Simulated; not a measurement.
# TaAs: straining the crystal, a shear that moves c along a, part 2 of 3

Aim: apply a shear that moves c along a to TaAs from +0 to +8 %, where the cell is held and the atoms relax, and follow energy, stress and any gap.

DFT PBE, scalar-relativistic, plane waves, PAW.

**7. Seeking the band edges at +4.0 %**

File input.yaml:

```yaml
crystal:
  lattice:
    - [3.4628971702, 0.0, 0.0]
    - [0.0, 3.4628971702, 0.0]
    - [0.4693835158, 0.0, 11.7345878955]
  atoms:
    - { symbol: Ta, position: [-0.0061470558, 0.5, 0.7502402736] }
    - { symbol: Ta, position: [0.5130575229, 0.5, -3.394e-06] }
    - { symbol: Ta, position: [0.4938529442, 0.0, 0.2502402736] }
    - { symbol: Ta, position: [0.0130575229, 0.0, 0.499996606] }
    - { symbol: As, position: [0.488250865, 0.0, 0.8325396156] }
    - { symbol: As, position: [0.0048386679, 0.0, 0.0824223448] }
    - { symbol: As, position: [-0.011749135, 0.5, 0.3325396156] }
    - { symbol: As, position: [0.5048386679, 0.5, 0.5824223448] }
basis:
  ecutwfc: 420
kpoints:
  mp_grid: { grid: [10, 10, 4] }
  band_path: { path: [VBM, CBM], npoints: 2 }
hamiltonian:
  xc: pbe
scf:
  occupations: { method: gaussian, width: 0.1 }
output:
  forces: true
  stress: true
  eigenvalues: true
checkpoint:
  read: start.run
  write: ck
  compress: false
  write_wavefunctions: false
  write_every: 100000
```

Run with:

```console
$ dft run input.yaml --threads 1 --pin off --max-ram 2560MiB --backend cpu --events-out ev --progress --plain --runs-dir out
```

Output:

```text
Warning: RAYON_NUM_THREADS=1 ignored (pool sized by the plan → 1); use --threads N
Engine: dft, x86_64-unknown-linux-gnu
Pseudopotentials: kind: paw
Pseudopotential: Ta, paw, valence charge 13, recommended cutoff 420 eV (normal), Ta.paw
Pseudopotential: As, paw, valence charge 15, recommended cutoff 420 eV (normal), As.paw
Functional definition: PBE
  parameter kappa = 0.804
  parameter beta = 0.06672455060314922
  exchange = pbe_x(kappa = kappa, mu = beta*pi^2/3)
  correlation = pbe_c(beta = beta)
Crystal: 8 atoms, lattice volume = 140.717 Å³
Basis set: ecut = 420 eV, 2725 PW (Γ), exchange–correlation on 48×48×160 points (8 copies of the dense FFT grid, shifted against one another)
Bands: 68, of which v1, the nominal top of the filled ones, is band 56 counted from 1 (55 counted from 0)
Symmetry: 4 space group operations
Space group: Cm (ITA 8), of the structure as read, at distance tolerance 5.2e-5 Å
k-points: 132 of 400 (time reversal used)
Non-local potential: Ta, projectors of the file, l = 0: 3, l = 1: 2, l = 2: 2, l = 3: 1
Non-local potential: As, projectors of the file, l = 0: 2, l = 1: 2, l = 2: 3, l = 3: 1
PAW form: soft (Blöchl's): semilocal exchange-correlation on the pseudo side does not see the compensation charge
PAW one-centre angular grid: Ta, 590 points (default); XC on 64 Gauss nodes
PAW one-centre angular grid: As, 590 points (default); XC on 64 Gauss nodes
Initial density: read from a saved state, or passed on in memory by an earlier SCF of this step, an earlier step, the calling program or the single point that the run made first
Stability of the state it starts from, as read at its close in the unpolarized treatment: not read negative (Ritz values of 1 − χ₀K, real part plus size of imaginary part, from 1.2 to 1.6, by its mixing steps under the symmetry group of the SCF that read it)
Initial wavefunctions: pseudopotential atomic-orbital guess
Functional: x = pbe(κ = 0.804, μ = 0.2195149727645171), c = pbe(β = 0.06672455060314922)
iter 1 solved again at ethr=1.26e-8 eV; its pass at ethr=3.10e-3 eV (dr2=1.42e-5 eV) is discarded
SCF iter   1: F=—  HF=-59157.842472 eV  |F-HF|=—  |Δ(HF+E_count)|=         —  Δρ=3.15e-7  dr2=1.94e-10  ethr=1.26e-8  ⟨swp⟩=3.6  Hψ=59843  notcnv=0
eigensolver tolerance schedule: the retry pair's looser diagonalisation over-reported the residual by 72883.99 of it (diagonalisation noise at 0.42 of the residual, at the tolerance the schedule requests for it); recorded, not acted on — ethr = c·dr2/N_el stays at c = 1.0e-1
preconditioner: auto → Kerker (q_TF=auto, 2.626 Å⁻¹)  [metal: Δε(μ)=0.033 eV  Ē_g=7.413 eV  σ=0.100 eV  W_gap=0.18  n_scr=44 (ndim 8)  ℏωp=19.8 eV  f_vac=0.000  D(μ)=0.65/eV (n_scr^D=2)]
SCF iter   2: F=-59157.842472 eV  HF=-59157.842472 eV  |F-HF|=5.82e-11  |Δ(HF+E_count)|=   2.04e-8  Δρ=1.82e-7  dr2=8.48e-11  ethr=1.00e-12  ⟨swp⟩=6.2  Hψ=31767  notcnv=0
SCF 1 converged in 2 iterations: F = -59157.842472 eV  dr2 = 8.48e-11
NSCF: frozen V_eff on 80 k-points
NSCF: frozen V_eff on 80 k-points
NSCF: frozen V_eff on 80 k-points
NSCF: frozen V_eff on 80 k-points
NSCF: frozen V_eff on 80 k-points
NSCF: frozen V_eff on 47 k-points
NSCF: frozen V_eff on 14 k-points
NSCF: frozen V_eff on 80 k-points
NSCF: frozen V_eff on 80 k-points
NSCF: frozen V_eff on 9 k-points
NSCF: frozen V_eff on 64 k-points
NSCF: frozen V_eff on 80 k-points
```

Wall time 3.6 min (1 thread of Intel Xeon 6975P-C (Granite Rapids), shared host).

The run hit its time limit, so its numbers aren't used.

**8. At +6.0 %**

Changes to input.yaml since step 7:

```diff
@@ -4,3 +4,3 @@
     - [0.0, 3.4628971702, 0.0]
-    - [0.4693835158, 0.0, 11.7345878955]
+    - [0.7040752737, 0.0, 11.7345878955]
   atoms:
@@ -18,3 +18,2 @@
   mp_grid: { grid: [10, 10, 4] }
-  band_path: { path: [VBM, CBM], npoints: 2 }
 hamiltonian:
@@ -27,7 +26,9 @@
   eigenvalues: true
-checkpoint:
-  read: start.run
-  write: ck
-  compress: false
-  write_wavefunctions: false
-  write_every: 100000
+  write_density: true
+  write_potential: true
+  elf: true
+  volumetric_format: npy
+relax:
+  adjacent_minimum: "off"
+  f_tol: 0.008
+  max_steps: 40
```

Run with:

```console
$ dft run input.yaml --threads 1 --pin off --max-ram 2560MiB --backend cpu --events-out ev --progress --plain --runs-dir out
```

Output:

```text
Warning: output.stress: scf.convergence.dr2_threshold = 6.4e-8 eV (the default of a walk held to its f_tol) is looser than the 8e-10 eV advised for a printed stress (1e-10 eV for each atom of the cell: 8). What an SCF threshold leaves in a stress goes as its square root, and in the free energy as the threshold itself, and one threshold admits the most on a small cell: of the crystals measured, under no hybrid functional and no lock of the moments, on runs that ended without the residual-converged pass, on stresses that held no estimate of that error, the worst erred by over 100 MPa in a component at 1e-7 eV an atom and by under 5 at 1e-10. Every solve of this run answers to scf.convergence.dr2_threshold, and the tensor of one is reported: a single SCF on the reported geometry and on this run's grids (its basis.xc_grid and basis.ecutrho_ratio typed), with scf.convergence.dr2_threshold at 8e-10 eV or tighter, prints it and tightens no other solve. Else set scf.convergence.dr2_threshold to 8e-10 eV or tighter. The threshold is an SCF's pass mark: one that does not reach it within its budget of iterations ends unconverged, or closes short of it on a stop that the run arms, and scf.convergence.dr2_threshold's page says what that costs each kind of run
Warning: RAYON_NUM_THREADS=1 ignored (pool sized by the plan → 1); use --threads N
[... 9 set-up lines as earlier in the session ...]
Crystal: 8 atoms, lattice volume = 140.717 Å³
Basis set: ecut = 420 eV, 2725 PW (Γ), exchange–correlation on 48×48×160 points (8 copies of the dense FFT grid, shifted against one another)
Bands: 68, of which v1, the nominal top of the filled ones, is band 56 counted from 1 (55 counted from 0)
[... 2 set-up lines as earlier in the session ...]
k-points: 132 of 400 (time reversal used)
[... 5 set-up lines as earlier in the session ...]
Initial density: superposition of atomic densities (neutral atoms: chi_scale 0, normalization atom), corrected by the library's trained network
[... 2 set-up lines as earlier in the session ...]
SCF iter   1: F=—  HF=-59157.759781 eV  |F-HF|=—  |Δ(HF+E_count)|=         —  Δρ=7.33e-3  dr2=6.53e-2  ethr=1.77e-3  ⟨swp⟩=5.8  Hψ=33370  notcnv=0
preconditioner: auto → Kerker (q_TF=auto, 2.626 Å⁻¹)  [metal: Δε(μ)=0.036 eV  Ē_g=7.452 eV  σ=0.100 eV  W_gap=0.20  n_scr=44 (ndim 8)  ℏωp=19.8 eV  f_vac=0.000  D(μ)=0.63/eV (n_scr^D=2)]
SCF iter   2: F=—  HF=-59157.753421 eV  |F-HF|=—  |Δ(HF+E_count)|=   6.36e-3  Δρ=4.10e-3  dr2=1.70e-2  ethr=5.83e-5  ⟨swp⟩=1.0  Hψ=10429  notcnv=0  defer=2
SCF iter   3: F=—  HF=-59157.753769 eV  |F-HF|=—  |Δ(HF+E_count)|=   3.48e-4  Δρ=9.25e-4  dr2=9.41e-4  ethr=1.52e-5  ⟨swp⟩=3.0  Hψ=15187  notcnv=0  defer=2
SCF iter   4: F=—  HF=-59157.753490 eV  |F-HF|=—  |Δ(HF+E_count)|=   2.79e-4  Δρ=4.07e-4  dr2=2.79e-4  ethr=8.40e-7  ⟨swp⟩=2.0  Hψ=15057  notcnv=0  defer=2
SCF iter   5: F=—  HF=-59157.753447 eV  |F-HF|=—  |Δ(HF+E_count)|=   4.31e-5  Δρ=8.70e-5  dr2=1.74e-5  ethr=2.49e-7  ⟨swp⟩=2.0  Hψ=10404  notcnv=0  defer=2
SCF iter   6: F=-59157.753442 eV  HF=-59157.753442 eV  |F-HF|=1.10e-7  |Δ(HF+E_count)|=   4.79e-6  Δρ=1.73e-5  dr2=5.30e-7  ethr=1.43e-9  ⟨swp⟩=11.6  Hψ=70845  notcnv=0
SCF 1 converged in 6 iterations: F = -59157.753442 eV  dr2 = 5.30e-7
relax step   1: F+E_penalty+E_count = -59157.75344215 eV  Δ(F+E_penalty+E_count) = +0.000e0 eV  max|allowed force component| = 1.957e-1 eV/Å  Δτ_max = 0.0000 Å  (6 SCF iters, dr2 threshold 1.60e-6 eV, accepted)
Initial density: handed on by an earlier stage of this run
Initial wavefunctions: those handed on with the density
iter 1 solved again at ethr=1.15e-5 eV; its pass at ethr=3.10e-3 eV (dr2=1.29e-2 eV) is discarded
SCF iter   1: F=—  HF=-59157.754922 eV  |F-HF|=—  |Δ(HF+E_count)|=         —  Δρ=3.39e-3  dr2=1.28e-2  ethr=1.15e-5  ⟨swp⟩=2.0  Hψ=26438  notcnv=0  defer=696
preconditioner: auto → Kerker (q_TF=auto, 2.626 Å⁻¹)  [metal: Δε(μ)=0.006 eV  Ē_g=7.402 eV  σ=0.100 eV  W_gap=0.03  n_scr=44 (ndim 8)  ℏωp=19.8 eV  f_vac=0.000  D(μ)=0.66/eV (n_scr^D=2)]
SCF iter   2: F=—  HF=-59157.752686 eV  |F-HF|=—  |Δ(HF+E_count)|=   2.24e-3  Δρ=2.00e-3  dr2=4.74e-3  ethr=1.15e-5  ⟨swp⟩=1.0  Hψ=8274  notcnv=0  defer=696
SCF iter   3: F=—  HF=-59157.751514 eV  |F-HF|=—  |Δ(HF+E_count)|=   1.17e-3  Δρ=2.04e-4  dr2=5.18e-5  ethr=4.23e-6  ⟨swp⟩=2.9  Hψ=15031  notcnv=0  defer=696
SCF iter   4: F=—  HF=-59157.751565 eV  |F-HF|=—  |Δ(HF+E_count)|=   5.17e-5  Δρ=4.75e-5  dr2=4.14e-6  ethr=4.62e-8  ⟨swp⟩=2.0  Hψ=15140  notcnv=0  defer=696
iter 5 did not close the SCF: its close was put off for the readings that it lacked (scf_convergence_deferred on its scf_iter line)
SCF iter   5: F=-59157.751559 eV  HF=-59157.751560 eV  |F-HF|=7.05e-7  |Δ(HF+E_count)|=   5.42e-6  Δρ=2.06e-5  dr2=1.23e-6  ethr=3.70e-9  ⟨swp⟩=2.0  Hψ=15130  notcnv=0  defer=696
SCF iter   6: F=-59157.751560 eV  HF=-59157.751560 eV  |F-HF|=1.05e-7  |Δ(HF+E_count)|=   7.49e-8  Δρ=8.02e-6  dr2=1.81e-7  ethr=1.10e-9  ⟨swp⟩=13.0  Hψ=66814  notcnv=0
SCF 2 converged in 6 iterations: F = -59157.751560 eV  dr2 = 1.81e-7
relax step   2: F+E_penalty+E_count = -59157.75155997 eV  Δ(F+E_penalty+E_count) = +1.882e-3 eV  max|allowed force component| = 2.196e-1 eV/Å  Δτ_max = 0.0425 Å  (6 SCF iters, dr2 threshold 2.39e-6 eV, rejected (line search))
SCF iter   1: F=—  HF=-59157.761615 eV  |F-HF|=—  |Δ(HF+E_count)|=         —  Δρ=1.81e-3  dr2=3.76e-3  ethr=3.18e-5  ⟨swp⟩=2.5  Hψ=15155  notcnv=0  defer=701
preconditioner: auto → Kerker (q_TF=auto, 2.626 Å⁻¹)  [metal: Δε(μ)=0.021 eV  Ē_g=7.406 eV  σ=0.100 eV  W_gap=0.12  n_scr=44 (ndim 8)  ℏωp=19.8 eV  f_vac=0.000  D(μ)=0.66/eV (n_scr^D=2)]
SCF iter   2: F=—  HF=-59157.760994 eV  |F-HF|=—  |Δ(HF+E_count)|=   6.21e-4  Δρ=1.06e-3  dr2=1.39e-3  ethr=3.36e-6  ⟨swp⟩=1.0  Hψ=10428  notcnv=0  defer=701
SCF iter   3: F=—  HF=-59157.760641 eV  |F-HF|=—  |Δ(HF+E_count)|=   3.53e-4  Δρ=1.06e-4  dr2=1.54e-5  ethr=1.24e-6  ⟨swp⟩=2.7  Hψ=14085  notcnv=0  defer=701
SCF iter   4: F=—  HF=-59157.760703 eV  |F-HF|=—  |Δ(HF+E_count)|=   6.24e-5  Δρ=2.53e-5  dr2=1.14e-6  ethr=1.37e-8  ⟨swp⟩=2.0  Hψ=15140  notcnv=0  defer=701
SCF iter   5: F=—  HF=-59157.760702 eV  |F-HF|=—  |Δ(HF+E_count)|=   1.35e-6  Δρ=1.05e-5  dr2=3.68e-7  ethr=1.02e-9  ⟨swp⟩=2.0  Hψ=15125  notcnv=0  defer=701
SCF iter   6: F=-59157.760702 eV  HF=-59157.760702 eV  |F-HF|=3.58e-8  |Δ(HF+E_count)|=   9.77e-9  Δρ=4.29e-6  dr2=5.87e-8  ethr=8.93e-11  ⟨swp⟩=11.3  Hψ=63486  notcnv=0
SCF 3 converged in 6 iterations: F = -59157.760702 eV  dr2 = 5.87e-8
relax step   3: F+E_penalty+E_count = -59157.76070155 eV  Δ(F+E_penalty+E_count) = -7.259e-3 eV  max|allowed force component| = 1.444e-2 eV/Å  Δτ_max = 0.0200 Å  (6 SCF iters, accepted)
SCF iter   1: F=—  HF=-59157.760664 eV  |F-HF|=—  |Δ(HF+E_count)|=         —  Δρ=7.52e-5  dr2=1.35e-5  ethr=4.95e-8  ⟨swp⟩=2.3  Hψ=14223  notcnv=0
preconditioner: auto → Kerker (q_TF=auto, 2.626 Å⁻¹)  [metal: Δε(μ)=0.020 eV  Ē_g=7.404 eV  σ=0.100 eV  W_gap=0.12  n_scr=44 (ndim 8)  ℏωp=19.8 eV  f_vac=0.000  D(μ)=0.66/eV (n_scr^D=2)]
SCF iter   2: F=—  HF=-59157.760721 eV  |F-HF|=—  |Δ(HF+E_count)|=   5.73e-5  Δρ=4.59e-5  dr2=5.87e-6  ethr=1.21e-8  ⟨swp⟩=1.0  Hψ=10428  notcnv=0
SCF iter   3: F=—  HF=-59157.760720 eV  |F-HF|=—  |Δ(HF+E_count)|=   1.42e-6  Δρ=6.64e-6  dr2=1.51e-7  ethr=5.24e-9  ⟨swp⟩=2.0  Hψ=10890  notcnv=0
iter 4 did not close the SCF: its close was put off for the readings that it lacked (scf_convergence_deferred on its scf_iter line)
SCF iter   4: F=-59157.760720 eV  HF=-59157.760720 eV  |F-HF|=2.76e-8  |Δ(HF+E_count)|=   2.34e-8  Δρ=3.15e-6  dr2=2.70e-8  ethr=1.35e-10  ⟨swp⟩=2.0  Hψ=15151  notcnv=0
iter 5 did not close the SCF: its close was put off for the readings that it lacked (scf_convergence_deferred on its scf_iter line)
SCF iter   5: F=-59157.760720 eV  HF=-59157.760720 eV  |F-HF|=2.23e-9  |Δ(HF+E_count)|=   9.84e-9  Δρ=9.82e-7  dr2=3.28e-9  ethr=2.41e-11  ⟨swp⟩=2.0  Hψ=15146  notcnv=0
```

Wall time 4 min (1 thread of Intel Xeon 6975P-C (Granite Rapids), shared host).

The run hit its time limit, so its numbers aren't used.

(Part 2 of 3 ends here.)
